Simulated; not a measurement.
A first try at a check of forces and pressure against finite differences of Sr₃Zn (distorted cell), using the DFT code, driven from Python.

The script, `sr3zn.py`:
```python
"""Forces and pressure of Sr3Zn against finite differences of the energy with displaced atoms."""

import dft as az
import numpy as np

vectors0 = np.array([
    [5.4576, 0.06824, -0.01655],
    [0.06824, 5.33988, -0.00547],
    [-0.01655, -0.00547, 5.7722],
])
sites = [
    ("Sr", (0.49987, 0.98774, 0.49421)),
    ("Sr", (0.46267, 0.51042, 0.99595)),
    ("Sr", (0.00044, 0.49249, 0.49836)),
    ("Zn", (0.97297, 0.02096, 0.98833)),
]


def make_crystal(cell):
    crystal = az.Crystal(lattice=az.Lattice.of(cell))
    for symbol, position in sites:
        crystal = crystal.atom(symbol, position)
    return crystal


def main() -> None:
    def solve(crystal):
        return (
            crystal.calculation()
            .functional("pbe")
            .occupations("mv")
            .basis(540, xc_grid=2)
            .kpoints(3, 3, 3)
            .scf(tolerance=1e-09)
            .forces()
            .stress()
            .run(threads=1)
        ).report


    centre = solve(make_crystal(vectors0))
    start = make_crystal(vectors0)
    # central difference: F = -(E(+h) - E(-h)) / 2h
    print(f"force on atom 2 along x: analytic {centre['forces_ev_ang'][2][0]:.4f} eV/A")
    for h in (0.004, 0.016):
        shift = np.eye(3)[0] * h @ np.linalg.inv(vectors0)
        plus, minus = (solve(start.move(2, to=np.array(sites[2][1]) + sign * shift))["lagrangian_ev"] for sign in (1, -1))
        print(f"  step {h} A: numerical {-(plus - minus) / (2 * h):.4f} eV/A")
    # P = -dF/dV; the difference feels the change of the plane-wave count with the cell
    volume = abs(np.linalg.det(vectors0))
    larger, smaller = (solve(make_crystal(vectors0 * (1 + sign * 0.005) ** (1 / 3)))["lagrangian_ev"] for sign in (1, -1))
    numerical = -(larger - smaller) / (0.01 * volume) * 160.21766
    print(f"pressure: analytic {np.trace(centre['stress_gpa']) / 3:.3f}, numerical {numerical:.3f} GPa")


if __name__ == "__main__":
    main()
```

```console
$ python sr3zn.py
Traceback (most recent call last):
  File "sr3zn.py", line 57, in <module>
    main()
    ~~~~^^
  File "sr3zn.py", line 41, in main
    centre = solve(make_crystal(vectors0))
  File "sr3zn.py", line 31, in solve
    .occupations("mv")
     ~~~~~~~~~~~^^^^^^
  ...
dft.errors.InputError: .occupations('mv'): not one of fermi_dirac, gaussian, methfessel_paxton, cold, fixed, tetrahedron, tetrahedron_uncorrected, explicit  [scf.occupations.method]
```
(Library frames cut from the traceback.)

Find the fault and give the corrected script.

The fault: the smearing's name isn't one that the program knows. The change:

`sr3zn.py`
```python
"""Forces and pressure of Sr3Zn against finite differences of the energy with displaced atoms."""

import dft as az
import numpy as np

vectors0 = np.array([
    [5.4576, 0.06824, -0.01655],
    [0.06824, 5.33988, -0.00547],
    [-0.01655, -0.00547, 5.7722],
])
sites = [
    ("Sr", (0.49987, 0.98774, 0.49421)),
    ("Sr", (0.46267, 0.51042, 0.99595)),
    ("Sr", (0.00044, 0.49249, 0.49836)),
    ("Zn", (0.97297, 0.02096, 0.98833)),
]


def make_crystal(cell):
    crystal = az.Crystal(lattice=az.Lattice.of(cell))
    for symbol, position in sites:
        crystal = crystal.atom(symbol, position)
    return crystal


def main() -> None:
    def solve(crystal):
        return (
            crystal.calculation()
            .functional("pbe")
            .occupations("Marzari-Vanderbilt")
            .basis(540, xc_grid=2)
            .kpoints(3, 3, 3)
            .scf(tolerance=1e-09)
            .forces()
            .stress()
            .run(threads=1)
        ).report


    centre = solve(make_crystal(vectors0))
    start = make_crystal(vectors0)
    # central difference: F = -(E(+h) - E(-h)) / 2h
    print(f"force on atom 2 along x: analytic {centre['forces_ev_ang'][2][0]:.4f} eV/A")
    for h in (0.004, 0.016):
        shift = np.eye(3)[0] * h @ np.linalg.inv(vectors0)
        plus, minus = (solve(start.move(2, to=np.array(sites[2][1]) + sign * shift))["lagrangian_ev"] for sign in (1, -1))
        print(f"  step {h} A: numerical {-(plus - minus) / (2 * h):.4f} eV/A")
    # P = -dF/dV; the difference feels the change of the plane-wave count with the cell
    volume = abs(np.linalg.det(vectors0))
    larger, smaller = (solve(make_crystal(vectors0 * (1 + sign * 0.005) ** (1 / 3)))["lagrangian_ev"] for sign in (1, -1))
    numerical = -(larger - smaller) / (0.01 * volume) * 160.21766
    print(f"pressure: analytic {np.trace(centre['stress_gpa']) / 3:.3f}, numerical {numerical:.3f} GPa")


if __name__ == "__main__":
    main()
```

After the fix:

`python sr3zn.py` gives:
```text
DeckWarning: output.stress: scf.convergence.dr2_threshold = 1e-9 eV is looser than the 4e-10 eV advised for a printed stress (1e-10 eV for each atom of the cell: 4). What an SCF threshold leaves in a stress goes as its square root, and in the free energy as the threshold itself, and one threshold admits the most on a small cell: of the crystals measured, under no hybrid functional and no lock of the moments, on runs that ended without the residual-converged pass, on stresses that held no [...]
force on atom 2 along x: analytic -0.3441 eV/A
  step 0.004 A: numerical -0.3441 eV/A
  step 0.016 A: numerical -0.3440 eV/A
pressure: analytic -0.410, numerical -0.409 GPa
```
(Warnings from the package without file and line, shortened.)

Notes:
- The mesh is modest for a metal, so energies can be off by several to tens of meV an atom and pressures by half a GPa or more; differences at equal mesh fare better.
- Pressure is positive in compression.
- The cell is a database structure, distorted on purpose.
- The central difference errs as the square of the step, so the shorter step is the fairer test; what remains comes from the finite grid and the SCF threshold.
- Run time: 48 s on 1 thread of Arm Neoverse V2, on a shared host, peak memory 0.48 GiB.
